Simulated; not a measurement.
# TiHO+ (singlet): SPW92, PBE, r2SCAN, PBE0, B3LYP, wB97M-V, B2PLYP over vertical gaps between states and displaced geometries, def2-SVP

How well do these functionals follow the top wave-function level for TiHO+ (singlet) over vertical gaps between states and displaced geometries?

Method: def2-SVP, all electrons in the functionals, frozen cores in the correlation of double hybrids and RPA; program: unnamed code, Gaussian basis.

The runs, in order: SPW92, PBE, r2SCAN, PBE0, B3LYP, wB97M-V, B2PLYP, at charge 1, singlet; charge 1, triplet; displaced geometry v1; displaced geometry v2 (not every functional at every point).

22 further runs of the same task are left out: 4 for a known fault of the program, 8 that didn't finish, 10 set aside as unsound or not needed. Runs told in other sessions of the task aren't counted.

## 1. The system

The geometry is a PBE0/def2-TZVP stationary point (not a proven minimum).

3 atoms, charge 1, spin multiplicity 1.

Atoms are counted from 1 here; the program's logs count them from 0.

Bond lengths: Ti1–O2 1.726 Å, O2–H3 0.961 Å. Angles: Ti1–O2–H3 180.0°.

As a file:

```xyz
3

Ti    0.0000    0.0000    1.4710
O     0.0000    0.0000   -0.2552
H     0.0000    0.0000   -1.2158
```

No dispersion term is added; wB97M-V holds VV10 nonlocal correlation. B3LYP takes the VWN-RPA correlation.

The geometry shown and the zero of energy belong to the point charge 1, singlet. The yardstick, UCCSD(T), and other wave-function levels (R restricted, U unrestricted, valence and pair active spaces) come from earlier runs.

## 2. SPW92, charge 1, singlet

in.yaml

```yaml
crystal:
  periodic: [false, false, false]
  atoms:
    - {symbol: Ti, position_ang: [0.000000, 0.000000, 1.471000]}
    - {symbol: O, position_ang: [0.000000, 0.000000, -0.255200]}
    - {symbol: H, position_ang: [0.000000, 0.000000, -1.215800]}
basis:
  gaussian: {orbitals: def2-SVP}
total_charge: 1
magnetization: {spin_polarized: true, initial_magnetization: 0}
hamiltonian: {xc: {name: SPW92}}
```

Command:

```
$ dft run in.yaml --threads 1 --pin off --events-out ev --progress --plain --max-ram 2393MiB
```

The program printed, cut to the lines that bear on the results:

```text
Functional definition: SPW92
  name "SPW92"
  cite "Dirac, Proc. Camb. Phil. Soc. 26, 376 (1930) doi:10.1017/S0305004100016108"
  cite "Slater, Phys. Rev. 81, 385 (1951) doi:10.1103/PhysRev.81.385"
  cite "Perdew & Wang, Phys. Rev. B 45, 13244 (1992) doi:10.1103/PhysRevB.45.13244"
[...]
581 factors; their error is unknown
[...]
mean field -25095.43292659 eV, -922.2401497570 hartree, gradient 8.5e-6 eV, S^2 0.987830; 13 other end points of the search recorded, 0 dependent functions left out
reference -25095.43297048 eV, -922.2401513697 hartree; 15, 15 occupied and 35, 35 virtual orbitals, 581 factors
Total energy: -25095.43297048 eV, -922.2401513697 hartree
```

Wall time 16 s (1 thread of Arm Neoverse V1, shared host).

From the report: ⟨S²⟩ of the determinant 0.988 (pure singlet: 0.00). The determinant of SPW92 (⟨S²⟩ 0.99) is far from a pure spin state, so its energy mixes those of several spin states; that is harmless only where they are near-degenerate.

## 3. SPW92, displaced geometry v1

in.yaml

```yaml
crystal:
  periodic: [false, false, false]
  atoms:
    - {symbol: Ti, position_ang: [-0.015433, -0.009008, 1.492640]}
    - {symbol: O, position_ang: [-0.016266, -0.025151, -0.244713]}
    - {symbol: H, position_ang: [0.031698, 0.034159, -1.247927]}
basis:
  gaussian: {orbitals: def2-SVP}
total_charge: 1
magnetization: {spin_polarized: true, initial_magnetization: 0}
hamiltonian: {xc: {name: SPW92}}
```

Launched as before.

The program printed, cut to the lines that bear on the results:

```text
Functional definition: SPW92
  name "SPW92"
  cite "Dirac, Proc. Camb. Phil. Soc. 26, 376 (1930) doi:10.1017/S0305004100016108"
  cite "Slater, Phys. Rev. 81, 385 (1951) doi:10.1103/PhysRev.81.385"
  cite "Perdew & Wang, Phys. Rev. B 45, 13244 (1992) doi:10.1103/PhysRevB.45.13244"
[...]
581 factors; their error is unknown
[...]
mean field -25095.41791518 eV, -922.2395980976 hartree, gradient 1.4e-6 eV, S^2 0.988644; 19 other end points of the search recorded, 0 dependent functions left out
reference -25095.41795954 eV, -922.2395997278 hartree; 15, 15 occupied and 35, 35 virtual orbitals, 581 factors
Total energy: -25095.41795954 eV, -922.2395997278 hartree
```

Run time: 38 s. Hardware: 1 thread of Arm Neoverse V1, shared host.

From the report: ⟨S²⟩ of the determinant 0.989 (pure singlet: 0.00). The determinant of SPW92 (⟨S²⟩ 0.99) is far from a pure spin state, so its energy mixes those of several spin states; that is harmless only where they are near-degenerate.

From charge 1, singlet: +0.015 eV.

## 4. PBE, charge 1, singlet

in.yaml

```yaml
crystal:
  periodic: [false, false, false]
  atoms:
    - {symbol: Ti, position_ang: [0.000000, 0.000000, 1.471000]}
    - {symbol: O, position_ang: [0.000000, 0.000000, -0.255200]}
    - {symbol: H, position_ang: [0.000000, 0.000000, -1.215800]}
basis:
  gaussian: {orbitals: def2-SVP}
total_charge: 1
magnetization: {spin_polarized: true, initial_magnetization: 0}
hamiltonian: {xc: {name: PBE}}
output: {orbitals: {seedname: orbitals}}
```

Launched as before.

The program printed, cut to the lines that bear on the results:

```text
Functional definition: PBE
  name "PBE"
  cite "Perdew, Burke & Ernzerhof, Phys. Rev. Lett. 77, 3865 (1996) doi:10.1103/PhysRevLett.77.3865"
  parent pbe
[...]
581 factors; their error is unknown
[...]
mean field -25157.83271041 eV, -924.5332995163 hartree, gradient 7.0e-6 eV, S^2 0.984263; 18 other end points of the search recorded, 0 dependent functions left out
reference -25157.83275497 eV, -924.5333011536 hartree; 15, 15 occupied and 35, 35 virtual orbitals, 581 factors
Total energy: -25157.83275497 eV, -924.5333011536 hartree
```

It took 36 s on 1 thread of Arm Neoverse V1, shared host.

From the report: ⟨S²⟩ of the determinant 0.984 (pure singlet: 0.00). The determinant of PBE (⟨S²⟩ 0.98) is far from a pure spin state, so its energy mixes those of several spin states; that is harmless only where they are near-degenerate.

## 5. PBE, charge 1, triplet

in.yaml: that of step 4 with these lines changed.

```diff
@@ -9,3 +9,3 @@
 total_charge: 1
-magnetization: {spin_polarized: true, initial_magnetization: 0}
+magnetization: {spin_polarized: true, initial_magnetization: 2}
 hamiltonian: {xc: {name: PBE}}
```

The command is unchanged.

The program printed, cut to the lines that bear on the results:

```text
Functional definition: PBE
  name "PBE"
  cite "Perdew, Burke & Ernzerhof, Phys. Rev. Lett. 77, 3865 (1996) doi:10.1103/PhysRevLett.77.3865"
  parent pbe
[...]
581 factors; their error is unknown
[...]
mean field -25158.20339067 eV, -924.5469217643 hartree, gradient 7.4e-6 eV, S^2 2.009380; 13 other end points of the search recorded, 0 dependent functions left out
reference -25158.20343523 eV, -924.5469234018 hartree; 16, 14 occupied and 34, 36 virtual orbitals, 581 factors
Total energy: -25158.20343523 eV, -924.5469234018 hartree
```

Run time: 39 s. Hardware: 1 thread of Arm Neoverse V1, shared host.

From the report: ⟨S²⟩ of the determinant 2.009 (pure triplet: 2.00).

From charge 1, singlet: -0.371 eV.

## 6. PBE, displaced geometry v1

in.yaml

```yaml
crystal:
  periodic: [false, false, false]
  atoms:
    - {symbol: Ti, position_ang: [-0.015433, -0.009008, 1.492640]}
    - {symbol: O, position_ang: [-0.016266, -0.025151, -0.244713]}
    - {symbol: H, position_ang: [0.031698, 0.034159, -1.247927]}
basis:
  gaussian: {orbitals: def2-SVP}
total_charge: 1
magnetization: {spin_polarized: true, initial_magnetization: 0}
hamiltonian: {xc: {name: PBE}}
output: {orbitals: {seedname: orbitals}}
```

Launched as before.

The program printed, cut to the lines that bear on the results:

```text
Functional definition: PBE
  name "PBE"
  cite "Perdew, Burke & Ernzerhof, Phys. Rev. Lett. 77, 3865 (1996) doi:10.1103/PhysRevLett.77.3865"
  parent pbe
[...]
581 factors; their error is unknown
[...]
mean field -25157.82292010 eV, -924.5329397287 hartree, gradient 1.3e-7 eV, S^2 0.985252; 15 other end points of the search recorded, 0 dependent functions left out
reference -25157.82296530 eV, -924.5329413898 hartree; 15, 15 occupied and 35, 35 virtual orbitals, 581 factors
Total energy: -25157.82296530 eV, -924.5329413898 hartree
```

It took 1.8 min on 1 thread of Arm Neoverse V1, shared host.

From the report: ⟨S²⟩ of the determinant 0.985 (pure singlet: 0.00). The determinant of PBE (⟨S²⟩ 0.99) is far from a pure spin state, so its energy mixes those of several spin states; that is harmless only where they are near-degenerate.

From charge 1, singlet: +0.010 eV.

## 7. PBE, displaced geometry v2

in.yaml

```yaml
crystal:
  periodic: [false, false, false]
  atoms:
    - {symbol: Ti, position_ang: [0.084376, 0.005225, 1.465998]}
    - {symbol: O, position_ang: [-0.080498, 0.013599, -0.248609]}
    - {symbol: H, position_ang: [-0.003878, -0.018825, -1.217389]}
basis:
  gaussian: {orbitals: def2-SVP}
total_charge: 1
magnetization: {spin_polarized: true, initial_magnetization: 0}
hamiltonian: {xc: {name: PBE}}
output: {orbitals: {seedname: orbitals}}
```

Launched as before.

The program printed, cut to the lines that bear on the results:

```text
Functional definition: PBE
  name "PBE"
  cite "Perdew, Burke & Ernzerhof, Phys. Rev. Lett. 77, 3865 (1996) doi:10.1103/PhysRevLett.77.3865"
  parent pbe
[...]
581 factors; their error is unknown
[...]
mean field -25157.83773220 eV, -924.5334840634 hartree, gradient 1.1e-7 eV, S^2 0.985301; 13 other end points of the search recorded, 0 dependent functions left out
reference -25157.83777644 eV, -924.5334856892 hartree; 15, 15 occupied and 35, 35 virtual orbitals, 581 factors
Total energy: -25157.83777644 eV, -924.5334856892 hartree
```

It took 2.9 min on 1 thread of Arm Neoverse V1, shared host.

From the report: ⟨S²⟩ of the determinant 0.985 (pure singlet: 0.00). The determinant of PBE (⟨S²⟩ 0.99) is far from a pure spin state, so its energy mixes those of several spin states; that is harmless only where they are near-degenerate.

From charge 1, singlet: -0.005 eV.

## 8. r2SCAN, charge 1, singlet

in.yaml

```yaml
crystal:
  periodic: [false, false, false]
  atoms:
    - {symbol: Ti, position_ang: [0.000000, 0.000000, 1.471000]}
    - {symbol: O, position_ang: [0.000000, 0.000000, -0.255200]}
    - {symbol: H, position_ang: [0.000000, 0.000000, -1.215800]}
basis:
  gaussian: {orbitals: def2-SVP}
total_charge: 1
magnetization: {spin_polarized: true, initial_magnetization: 0}
hamiltonian: {xc: {name: r2SCAN}}
output: {forces: true}
```

Same command.

The program printed:

```text
Functional definition: r2SCAN
  name "r2SCAN"
  cite "Furness, Kaplan, Ning, Perdew & Sun, J. Phys. Chem. Lett. 11, 8208 (2020) doi:10.1021/acs.jpclett.0c02405"
  cite "Furness, Kaplan, Ning, Perdew & Sun, J. Phys. Chem. Lett. 11, 9248 (2020) doi:10.1021/acs.jpclett.0c03077"
  parent r2scan
  parameter k0 = 0.174
  parameter k1 = 0.065
  parameter a1 = 4.9479
  exchange = r2scan_x(k0 = k0, k1 = k1, a1 = a1)
  correlation = r2scan_c
581 factors; their error is unknown
mean field evaluation 1: about -25139.0283 eV, gradient 7.6e1 eV
mean field evaluation 2: about -24880.0038 eV, gradient 1.7e2 eV
mean field evaluation 4: about -25085.7044 eV, gradient 1.5e2 eV
mean field evaluation 8: about -25161.4588 eV, gradient 2.1e-1 eV
mean field evaluation 16: about -25164.2758 eV, gradient 2.6e-1 eV
mean field evaluation 32: about -25163.3319 eV, gradient 1.4e1 eV
mean field evaluation 64: about -25163.2956 eV, gradient 1.1e1 eV
mean field evaluation 96: about -25164.2431 eV, gradient 8.2e-6 eV
mean field evaluation 128: about -25163.7871 eV, gradient 7.0e-1 eV
mean field evaluation 160: about -25163.9480 eV, gradient 1.2e0 eV
mean field evaluation 192: about -25163.8893 eV, gradient 2.1e0 eV
mean field -25164.27705414 eV, -924.7701247799 hartree, gradient 8.7e-6 eV, S^2 0.995745; 21 other end points of the search recorded, 0 dependent functions left out
the calculation of the forces begins
reference -25164.27707086 eV, -924.7701253944 hartree; 15, 15 occupied and 35, 35 virtual orbitals, 581 factors
Total energy: -25164.27707086 eV, -924.7701253944 hartree
Atom 0 at     0.000000     0.000000     1.471000 Å, force    -0.000000     0.000000    -0.451604 eV/Å
Atom 1 at     0.000000     0.000000    -0.255200 Å, force     0.000000    -0.000000     1.066921 eV/Å
Atom 2 at     0.000000     0.000000    -1.215800 Å, force    -0.000000     0.000000    -0.615318 eV/Å
Dipole moment:     0.000000    -0.000000     0.651208 e Å
```

Run time: 69 s. Hardware: 1 thread of Arm Neoverse V1, shared host.

From the report: ⟨S²⟩ of the determinant 0.996 (pure singlet: 0.00). The determinant of r2SCAN (⟨S²⟩ 1.00) is far from a pure spin state, so its energy mixes those of several spin states; that is harmless only where they are near-degenerate.

## 9. r2SCAN, charge 1, triplet

in.yaml: that of step 8 with these lines changed.

```diff
@@ -9,4 +9,3 @@
 total_charge: 1
-magnetization: {spin_polarized: true, initial_magnetization: 0}
+magnetization: {spin_polarized: true, initial_magnetization: 2}
 hamiltonian: {xc: {name: r2SCAN}}
-output: {forces: true}
```

The command is unchanged.

The program printed, cut to the lines that bear on the results:

```text
Functional definition: r2SCAN
  name "r2SCAN"
  cite "Furness, Kaplan, Ning, Perdew & Sun, J. Phys. Chem. Lett. 11, 8208 (2020) doi:10.1021/acs.jpclett.0c02405"
  cite "Furness, Kaplan, Ning, Perdew & Sun, J. Phys. Chem. Lett. 11, 9248 (2020) doi:10.1021/acs.jpclett.0c03077"
  parent r2scan
[...]
581 factors; their error is unknown
[...]
mean field -25164.73735304 eV, -924.7870404527 hartree, gradient 6.5e-7 eV, S^2 2.012797; 21 other end points of the search recorded, 0 dependent functions left out
reference -25164.73737389 eV, -924.7870412189 hartree; 16, 14 occupied and 34, 36 virtual orbitals, 581 factors
Total energy: -25164.73737389 eV, -924.7870412189 hartree
```

It took 87 s on 1 thread of Arm Neoverse V1, shared host.

From the report: ⟨S²⟩ of the determinant 2.013 (pure triplet: 2.00).

From charge 1, singlet: -0.460 eV.

## 10. r2SCAN, displaced geometry v1

in.yaml

```yaml
crystal:
  periodic: [false, false, false]
  atoms:
    - {symbol: Ti, position_ang: [-0.015433, -0.009008, 1.492640]}
    - {symbol: O, position_ang: [-0.016266, -0.025151, -0.244713]}
    - {symbol: H, position_ang: [0.031698, 0.034159, -1.247927]}
basis:
  gaussian: {orbitals: def2-SVP}
total_charge: 1
magnetization: {spin_polarized: true, initial_magnetization: 0}
hamiltonian: {xc: {name: r2SCAN}}
```

The command is unchanged.

The program printed, cut to the lines that bear on the results:

```text
Functional definition: r2SCAN
  name "r2SCAN"
  cite "Furness, Kaplan, Ning, Perdew & Sun, J. Phys. Chem. Lett. 11, 8208 (2020) doi:10.1021/acs.jpclett.0c02405"
  cite "Furness, Kaplan, Ning, Perdew & Sun, J. Phys. Chem. Lett. 11, 9248 (2020) doi:10.1021/acs.jpclett.0c03077"
  parent r2scan
[...]
581 factors; their error is unknown
[...]
mean field -25164.24508793 eV, -924.7689500434 hartree, gradient 1.4e-6 eV, S^2 0.995248; 16 other end points of the search recorded, 0 dependent functions left out
reference -25164.24510495 eV, -924.7689506690 hartree; 15, 15 occupied and 35, 35 virtual orbitals, 581 factors
Total energy: -25164.24510495 eV, -924.7689506690 hartree
```

It took 3.4 min on 1 thread of Arm Neoverse V1, shared host.

From the report: ⟨S²⟩ of the determinant 0.995 (pure singlet: 0.00). The determinant of r2SCAN (⟨S²⟩ 1.00) is far from a pure spin state, so its energy mixes those of several spin states; that is harmless only where they are near-degenerate.

From charge 1, singlet: +0.032 eV.

## 11. r2SCAN, displaced geometry v2

in.yaml

```yaml
crystal:
  periodic: [false, false, false]
  atoms:
    - {symbol: Ti, position_ang: [0.084376, 0.005225, 1.465998]}
    - {symbol: O, position_ang: [-0.080498, 0.013599, -0.248609]}
    - {symbol: H, position_ang: [-0.003878, -0.018825, -1.217389]}
basis:
  gaussian: {orbitals: def2-SVP}
total_charge: 1
magnetization: {spin_polarized: true, initial_magnetization: 0}
hamiltonian: {xc: {name: r2SCAN}}
output: {forces: true}
```

Same command.

The program printed:

```text
Functional definition: r2SCAN
  name "r2SCAN"
  cite "Furness, Kaplan, Ning, Perdew & Sun, J. Phys. Chem. Lett. 11, 8208 (2020) doi:10.1021/acs.jpclett.0c02405"
  cite "Furness, Kaplan, Ning, Perdew & Sun, J. Phys. Chem. Lett. 11, 9248 (2020) doi:10.1021/acs.jpclett.0c03077"
  parent r2scan
  parameter k0 = 0.174
  parameter k1 = 0.065
  parameter a1 = 4.9479
  exchange = r2scan_x(k0 = k0, k1 = k1, a1 = a1)
  correlation = r2scan_c
581 factors; their error is unknown
mean field evaluation 1: about -25138.9888 eV, gradient 7.6e1 eV
mean field evaluation 2: about -24880.1692 eV, gradient 1.7e2 eV
mean field evaluation 4: about -25083.5643 eV, gradient 1.5e2 eV
mean field evaluation 8: about -25162.2377 eV, gradient 1.7e0 eV
mean field evaluation 16: about -25164.0213 eV, gradient 5.1e0 eV
mean field evaluation 32: about -25164.2759 eV, gradient 1.3e-5 eV
mean field evaluation 64: about -25164.2615 eV, gradient 3.1e-5 eV
mean field evaluation 96: about -25164.2419 eV, gradient 2.8e-6 eV
mean field evaluation 128: about -25164.2758 eV, gradient 4.9e-5 eV
mean field evaluation 160: about -25164.2690 eV, gradient 1.2e0 eV
mean field evaluation 192: about -25164.3026 eV, gradient 4.7e-2 eV
mean field evaluation 224: about -25164.2845 eV, gradient 1.2e0 eV
mean field -25164.27591543 eV, -924.7700829332 hartree, gradient 3.0e-9 eV, S^2 0.995724; 16 other end points of the search recorded, 0 dependent functions left out
the calculation of the forces begins
reference -25164.27593205 eV, -924.7700835441 hartree; 15, 15 occupied and 35, 35 virtual orbitals, 581 factors
Total energy: -25164.27593205 eV, -924.7700835441 hartree
Atom 0 at     0.084376     0.005225     1.465998 Å, force    -0.066943     0.010185    -0.276331 eV/Å
Atom 1 at    -0.080498     0.013599    -0.248609 Å, force     0.137168    -0.025303     0.291844 eV/Å
Atom 2 at    -0.003878    -0.018825    -1.217389 Å, force    -0.070225     0.015118    -0.015513 eV/Å
Dipole moment:     0.151333    -0.025360     0.634208 e Å
```

Run time: 4 min. Hardware: 1 thread of Arm Neoverse V1, shared host.

From the report: ⟨S²⟩ of the determinant 0.996 (pure singlet: 0.00). The determinant of r2SCAN (⟨S²⟩ 1.00) is far from a pure spin state, so its energy mixes those of several spin states; that is harmless only where they are near-degenerate.

From charge 1, singlet: +0.001 eV.

[end of part 1 of 3]
